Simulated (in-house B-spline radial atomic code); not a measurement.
**Rn⁴⁰⁺: excited configurations**

Wanted: excitation energies of Rn⁴⁰⁺ as differences of total energies (ΔSCF).

Program: in-house B-spline radial atomic code version 1. Level of theory: Dirac-Hartree-Fock, average of configuration, Fermi nucleus, basis-set limit. These are calculated values, not measurements, unless marked.

## Step 1: The atom as given

* element: radon (Z = 86)
* charge: +40
* electrons: 46
* configuration: [Kr] 4d10
* Hamiltonian: Dirac-Coulomb
* nucleus: Fermi, rms radius 5.691 fm

The outer shells:

[Kr] 4d10
```
[Kr] core
4d [↑↓][↑↓][↑↓][↑↓][↑↓]
```

Input settings:

```ini
Z = 86
electrons = 46.0
configuration = [Kr] 4d10
hamiltonian = dirac
method = hf
spin_polarised = False
nucleus = fermi
rms_radius = 5.6915
mass_number = 222
atomic_mass = 222.017576017
speed_of_light = 137.035999084
```

From the earlier run of the reference: total energy -22651.226797 hartree. Levels, eight at most:

| orbital | occupation | energy (eV) | <r> (bohr) |
| --- | --- | --- | --- |
| 3p3/2 | 4 | -5270.96 | 0.1686 |
| 3d3/2 | 4 | -4757.08 | 0.1460 |
| 3d5/2 | 6 | -4624.64 | 0.1509 |
| 4s1/2 | 2 | -2646.43 | 0.3354 |
| 4p1/2 | 2 | -2501.05 | 0.3324 |
| 4p3/2 | 4 | -2308.87 | 0.3581 |
| 4d3/2 | 4 | -2074.23 | 0.3488 |
| 4d5/2 | 6 | -2035.46 | 0.3564 |

## Step 2: Configuration [Ar] 3d10 4s2 4p5 4d10 5g1

The settings differ from step 1 so:

```diff
@@ -2,3 +2,3 @@
 electrons = 46.0
-configuration = [Kr] 4d10
+configuration = [Ar] 3d10 4s2 4p5 4d10 5g1
 hamiltonian = dirac
```

From the run's result record (rounded, not every field):

```text
{
  "status": "converged",
  "scf [iteration, energy, orbital gradient]": [
    [1, -22499.3287254, 9.94],
    [2, -22595.5737655, 1.21],
    [3, -22598.4491418, 0.489],
    [4, -22598.9229767, 0.197],
    [5, -22599.0137091, 0.0381],
    [6, -22599.0169588, 0.000662],
    [7, -22599.0169596, 1.5e-05],
    [8, -22599.0169596, 2.17e-07]
  ],
  "energy [hartree]": {"total": -22599.0169595, "kinetic": 26929.8974389, "nuclear": -54578.6703191, "coulomb": 5390.82738854, "exact_exchange": -341.071467834},
  "breit [hartree]": {"gaunt": 32.3573, "retardation": -3.396617, "frequency_dependence": -0.7146985},
  "qed [hartree]": {"self_energy": 25.45974, "uehling": -5.754092, "wichmann_kroll": 0.2822296},
  "recoil [hartree]": 0.03387457,
  "total_with_corrections [hartree]": -22550.7492259,
  "orbitals [hartree, bohr; first row names the columns]": [
    ["name", "occ", "eps", "<r>"],
    ["1s1/2", 2.0, -3705.5108, 0.015043],
    ["2s1/2", 2.0, -733.13937, 0.0625],
    ["2p1/2", 2.0, -706.65189, 0.051103],
    ["2p3/2", 4.0, -605.44645, 0.060488],
    ["3s1/2", 2.0, -230.20387, 0.16125],
    ["3p1/2", 2.0, -218.34808, 0.15227],
    ["3p3/2", 4.0, -194.81689, 0.16861],
    ["3d3/2", 4.0, -176.0187, 0.14585],
    ["3d5/2", 6.0, -171.13919, 0.15073],
    ["4s1/2", 2.0, -97.762905, 0.33445],
    ["4p1/2", 1.6667, -92.603732, 0.33113],
    ["4p3/2", 3.3333, -85.496346, 0.35658],
    ["4d3/2", 4.0, -76.842358, 0.34727],
    ["4d5/2", 6.0, -75.405306, 0.35471],
    ["5g7/2", 0.44444, -34.956263, 0.61871],
    ["5g9/2", 0.55556, -34.918298, 0.62016]
  ],
  "sum_r [bohr^k]": {"-1": 634.7224, "1": 9.8347, "2": 3.315801},
  "energy_minus_base [hartree]": 52.2098372,
  "energy_minus_base_with_corrections [hartree]": 52.0848385
}
```

It took 0.8 s on 1 thread, shared host.

energy_minus_base is the energy less that of the reference run.

## Step 3: Run with [Kr] 4d9 8p1

The settings differ from step 2 so:

```diff
@@ -2,3 +2,3 @@
 electrons = 46.0
-configuration = [Ar] 3d10 4s2 4p5 4d10 5g1
+configuration = [Kr] 4d9 8p1
 hamiltonian = dirac
```

Main fields:

```text
{
  "status": "converged",
  "scf [iteration, energy, orbital gradient]": [
    [1, -22492.1545862, 8.28],
    [2, -22588.7763531, 1.27],
    [3, -22591.5284822, 0.514],
    [4, -22591.9876453, 0.207],
    [5, -22592.0765323, 0.0407],
    [6, -22592.0796404, 0.000548],
    [7, -22592.079641, 1e-05],
    [8, -22592.079641, 1.2e-07]
  ],
  "energy [hartree]": {"total": -22592.079641, "kinetic": 26932.7843945, "nuclear": -54528.8132672, "coulomb": 5345.81131019, "exact_exchange": -341.862078443},
  "breit [hartree]": {"gaunt": 32.44662, "retardation": -3.409442, "frequency_dependence": -0.720563},
  "qed [hartree]": {"self_energy": 25.4753, "uehling": -5.75539, "wichmann_kroll": 0.282312},
  "recoil [hartree]": 0.03381822,
  "total_with_corrections [hartree]": -22543.7269805,
  "orbitals [hartree, bohr; first row names the columns]": [
    ["name", "occ", "eps", "<r>"],
    ["1s1/2", 2.0, -3706.2058, 0.015043],
    ["2s1/2", 2.0, -734.11217, 0.062505],
    ["2p1/2", 2.0, -707.5955, 0.051104],
    ["2p3/2", 4.0, -606.42089, 0.060488],
    ["3s1/2", 2.0, -231.25651, 0.16124],
    ["3p1/2", 2.0, -219.4151, 0.15212],
    ["3p3/2", 4.0, -195.88296, 0.1684],
    ["3d3/2", 4.0, -177.04328, 0.14605],
    ["3d5/2", 6.0, -172.16436, 0.15094],
    ["4s1/2", 2.0, -98.94069, 0.3342],
    ["4p1/2", 2.0, -93.577412, 0.33104],
    ["4p3/2", 4.0, -86.445956, 0.35645],
    ["4d3/2", 3.6, -77.932453, 0.34656],
    ["4d5/2", 5.4, -76.490049, 0.35398],
    ["8p1/2", 0.33333, -16.505883, 1.8445],
    ["8p3/2", 0.66667, -15.990516, 1.9046]
  ],
  "sum_r [bohr^k]": {"-1": 634.1427, "1": 11.0893, "2": 6.843526},
  "energy_minus_base [hartree]": 59.1471558,
  "energy_minus_base_with_corrections [hartree]": 59.1070839
}
```

It took 0.71 s on 1 thread, shared host.

## Step 4: Run with [Ar] 3d10 4s2 4p5 4d10 7g1

The settings differ from step 3 so:

```diff
@@ -2,3 +2,3 @@
 electrons = 46.0
-configuration = [Kr] 4d9 8p1
+configuration = [Ar] 3d10 4s2 4p5 4d10 7g1
 hamiltonian = dirac
```

Main fields:

```text
{
  "status": "converged",
  "scf [iteration, energy, orbital gradient]": [
    [1, -22481.8505915, 9.94],
    [2, -22578.5650522, 1.21],
    [3, -22581.301133, 0.49],
    [4, -22581.757945, 0.198],
    [5, -22581.8467629, 0.0382],
    [6, -22581.8498054, 0.00075],
    [7, -22581.8498061, 9.6e-06],
    [8, -22581.8498061, 1.28e-07]
  ],
  "energy [hartree]": {"total": -22581.8498061, "kinetic": 26912.8667458, "nuclear": -54506.3725753, "coulomb": 5352.48228739, "exact_exchange": -340.826264017},
  "breit [hartree]": {"gaunt": 32.35861, "retardation": -3.396695, "frequency_dependence": -0.7147605},
  "qed [hartree]": {"self_energy": 25.46012, "uehling": -5.754145, "wichmann_kroll": 0.2822322},
  "recoil [hartree]": 0.03382652,
  "total_with_corrections [hartree]": -22533.5806166,
  "orbitals [hartree, bohr; first row names the columns]": [
    ["name", "occ", "eps", "<r>"],
    ["1s1/2", 2.0, -3706.3532, 0.015043],
    ["2s1/2", 2.0, -733.98813, 0.062501],
    ["2p1/2", 2.0, -707.49905, 0.051103],
    ["2p3/2", 4.0, -606.29509, 0.060488],
    ["3s1/2", 2.0, -231.06572, 0.16125],
    ["3p1/2", 2.0, -219.20881, 0.15227],
    ["3p3/2", 4.0, -195.67912, 0.16861],
    ["3d3/2", 4.0, -176.87845, 0.14585],
    ["3d5/2", 6.0, -171.99951, 0.15073],
    ["4s1/2", 2.0, -98.606241, 0.33426],
    ["4p1/2", 1.6667, -93.446005, 0.33092],
    ["4p3/2", 3.3333, -86.327042, 0.35626],
    ["4d3/2", 4.0, -77.672127, 0.34687],
    ["4d5/2", 6.0, -76.231798, 0.35428],
    ["7g7/2", 0.44444, -17.774797, 1.4779],
    ["7g9/2", 0.55556, -17.75603, 1.48]
  ],
  "sum_r [bohr^k]": {"-1": 633.8817, "1": 10.68834, "2": 5.372424},
  "energy_minus_base [hartree]": 69.3769907,
  "energy_minus_base_with_corrections [hartree]": 69.2534478
}
```

Wall time 0.84 s (1 thread, shared host).

## Step 5: [Kr] 4d9 5p1

The settings differ from step 4 so:

```diff
@@ -2,3 +2,3 @@
 electrons = 46.0
-configuration = [Ar] 3d10 4s2 4p5 4d10 7g1
+configuration = [Kr] 4d9 5p1
 hamiltonian = dirac
```

Main fields:

```text
{
  "status": "converged",
  "scf [iteration, energy, orbital gradient]": [
    [1, -22525.2362734, 8.26],
    [2, -22620.4450726, 1.27],
    [3, -22623.4410711, 0.51],
    [4, -22623.9316187, 0.204],
    [5, -22624.0239391, 0.0415],
    [6, -22624.027487, 0.000539],
    [7, -22624.0274877, 1.13e-05],
    [8, -22624.0274877, 1.57e-07]
  ],
  "energy [hartree]": {"total": -22624.0274877, "kinetic": 26967.7664689, "nuclear": -54645.9389353, "coulomb": 5396.58317112, "exact_exchange": -342.438192411},
  "breit [hartree]": {"gaunt": 32.49194, "retardation": -3.416854, "frequency_dependence": -0.7221138},
  "qed [hartree]": {"self_energy": 25.47863, "uehling": -5.755498, "wichmann_kroll": 0.2823227},
  "recoil [hartree]": 0.03383633,
  "total_with_corrections [hartree]": -22575.6352281,
  "orbitals [hartree, bohr; first row names the columns]": [
    ["name", "occ", "eps", "<r>"],
    ["1s1/2", 2.0, -3704.8696, 0.015044],
    ["2s1/2", 2.0, -732.86936, 0.062509],
    ["2p1/2", 2.0, -706.33904, 0.051107],
    ["2p3/2", 4.0, -605.17853, 0.060492],
    ["3s1/2", 2.0, -230.11459, 0.16127],
    ["3p1/2", 2.0, -218.26989, 0.15215],
    ["3p3/2", 4.0, -194.75022, 0.16844],
    ["3d3/2", 4.0, -175.88645, 0.1461],
    ["3d5/2", 6.0, -171.01151, 0.15099],
    ["4s1/2", 2.0, -97.938164, 0.33449],
    ["4p1/2", 2.0, -92.578097, 0.33136],
    ["4p3/2", 4.0, -85.464717, 0.35692],
    ["4d3/2", 3.6, -76.931283, 0.34717],
    ["4d5/2", 5.4, -75.493933, 0.35462],
    ["5p1/2", 0.33333, -49.922397, 0.60209],
    ["5p3/2", 0.66667, -47.213619, 0.63811]
  ],
  "sum_r [bohr^k]": {"-1": 635.5046, "1": 9.840464, "2": 3.329098},
  "energy_minus_base [hartree]": 27.1993091,
  "energy_minus_base_with_corrections [hartree]": 27.1988363
}
```

It took 0.68 s on 1 thread, shared host.

Radial density 4πr²n(r) and radial functions P(r) = rR(r):

| r (bohr) | 4πr²n | 4d5/2 | 5p3/2 |
| --- | --- | --- | --- |
| 0.00135 | 24.22 | 0.0001 | 0.0058 |
| 0.00199 | 39.78 | 0.0002 | 0.0118 |
| 0.00294 | 62.08 | 0.0006 | 0.0236 |
| 0.00434 | 89.59 | 0.0018 | 0.0466 |
| 0.00641 | 115.8 | 0.0054 | 0.0890 |
| 0.00947 | 128.8 | 0.0155 | 0.1626 |
| 0.0140 | 122.2 | 0.0430 | 0.2769 |
| 0.0207 | 114.0 | 0.1124 | 0.4214 |
| 0.0305 | 136.0 | 0.2676 | 0.5279 |
| 0.0451 | 164.1 | 0.5639 | 0.4440 |
| 0.0666 | 141.6 | 0.9723 | 0.0113 |
| 0.0985 | 138.9 | 1.2035 | -0.5971 |
| 0.145 | 142.7 | 0.6797 | -0.5960 |
| 0.215 | 69.49 | -0.7821 | 0.4663 |
| 0.317 | 71.84 | -1.8911 | 0.9282 |
| 0.469 | 31.92 | -1.3907 | -0.6599 |
| 0.693 | 4.051 | -0.3635 | -1.5407 |
| 1.02 | 0.2561 | -0.0252 | -0.5349 |
| 1.51 | 0.0007826 | -0.0002 | -0.0313 |
| 2.23 | 2.270e-08 | 0.0000 | -0.0002 |

Clear maxima of the radial density (full grid of the record): 0.0095, 0.045, 0.12, 0.32 bohr.

## Step 6: Run with [Ar] 3d10 4s2 4p5 4d10 7f1

The settings differ from step 5 so:

```diff
@@ -2,3 +2,3 @@
 electrons = 46.0
-configuration = [Kr] 4d9 5p1
+configuration = [Ar] 3d10 4s2 4p5 4d10 7f1
 hamiltonian = dirac
```

Main fields:

```text
{
  "status": "converged",
  "scf [iteration, energy, orbital gradient]": [
    [1, -22482.9797611, 9.94],
    [2, -22579.6723716, 1.21],
    [3, -22582.3927982, 0.491],
    [4, -22582.8474372, 0.199],
    [5, -22582.9359475, 0.0381],
    [6, -22582.9389676, 0.000754],
    [7, -22582.9389684, 9.02e-06],
    [8, -22582.9389684, 1.24e-07]
  ],
  "energy [hartree]": {"total": -22582.9389684, "kinetic": 26913.9460898, "nuclear": -54509.066176, "coulomb": 5353.03945234, "exact_exchange": -340.858334448},
  "breit [hartree]": {"gaunt": 32.3618, "retardation": -3.397536, "frequency_dependence": -0.7147327},
  "qed [hartree]": {"self_energy": 25.45987, "uehling": -5.754105, "wichmann_kroll": 0.2822303},
  "recoil [hartree]": 0.03380714,
  "total_with_corrections [hartree]": -22534.6676336,
  "orbitals [hartree, bohr; first row names the columns]": [
    ["name", "occ", "eps", "<r>"],
    ["1s1/2", 2.0, -3706.3207, 0.015043],
    ["2s1/2", 2.0, -733.95308, 0.062501],
    ["2p1/2", 2.0, -707.46438, 0.051103],
    ["2p3/2", 4.0, -606.26021, 0.060488],
    ["3s1/2", 2.0, -231.04782, 0.16126],
    ["3p1/2", 2.0, -219.18914, 0.15228],
    ["3p3/2", 4.0, -195.66375, 0.16863],
    ["3d3/2", 4.0, -176.85779, 0.14586],
    ["3d5/2", 6.0, -171.97988, 0.15075],
    ["4s1/2", 2.0, -98.615844, 0.33428],
    ["4p1/2", 1.6667, -93.454923, 0.33094],
    ["4p3/2", 3.3333, -86.337182, 0.35628],
    ["4d3/2", 4.0, -77.680722, 0.34691],
    ["4d5/2", 6.0, -76.240712, 0.35431],
    ["7f5/2", 0.42857, -18.88358, 1.4832],
    ["7f7/2", 0.57143, -18.831384, 1.4879]
  ],
  "sum_r [bohr^k]": {"-1": 633.913, "1": 10.69593, "2": 5.383757},
  "energy_minus_base [hartree]": 68.2878284,
  "energy_minus_base_with_corrections [hartree]": 68.1664308
}
```

Wall time 0.83 s (1 thread, shared host).

## Step 7: The excitation energies

| net move | configuration | energy above the reference (eV) | with Breit, QED, recoil (eV) | largest <r> (bohr) |
| --- | --- | --- | --- | --- |
| 4d → 5p | [Kr] 4d9 5p1 | 740.13 | 740.12 | 0.638 |
| 4p → 5g | [Ar] 3d10 4s2 4p5 4d10 5g1 | 1420.70 | 1417.30 | 0.620 |
| 4d → 8p | [Kr] 4d9 8p1 | 1609.48 | 1608.39 | 1.90 |
| 4p → 7f | [Ar] 3d10 4s2 4p5 4d10 7f1 | 1858.21 | 1854.90 | 1.49 |
| 4p → 7g | [Ar] 3d10 4s2 4p5 4d10 7g1 | 1887.84 | 1884.48 | 1.48 |

Quantum defects of the promoted electron, δ = n − ζ/√(−2ε) with ζ = 41 and ε its orbital energy in hartree:

| promotion | δ |
| --- | --- |
| 4d → 5p | 0.821 |
| 4p → 5g | 0.095 |
| 4d → 8p | 0.789 |
| 4p → 7f | 0.323 |
| 4p → 7g | 0.121 |

What this shows: At the bottom stands 4d → 5p (740.13 eV), at the top 4p → 7g (1887.84 eV). These are averages over configurations, without correlation, not spectroscopic levels.
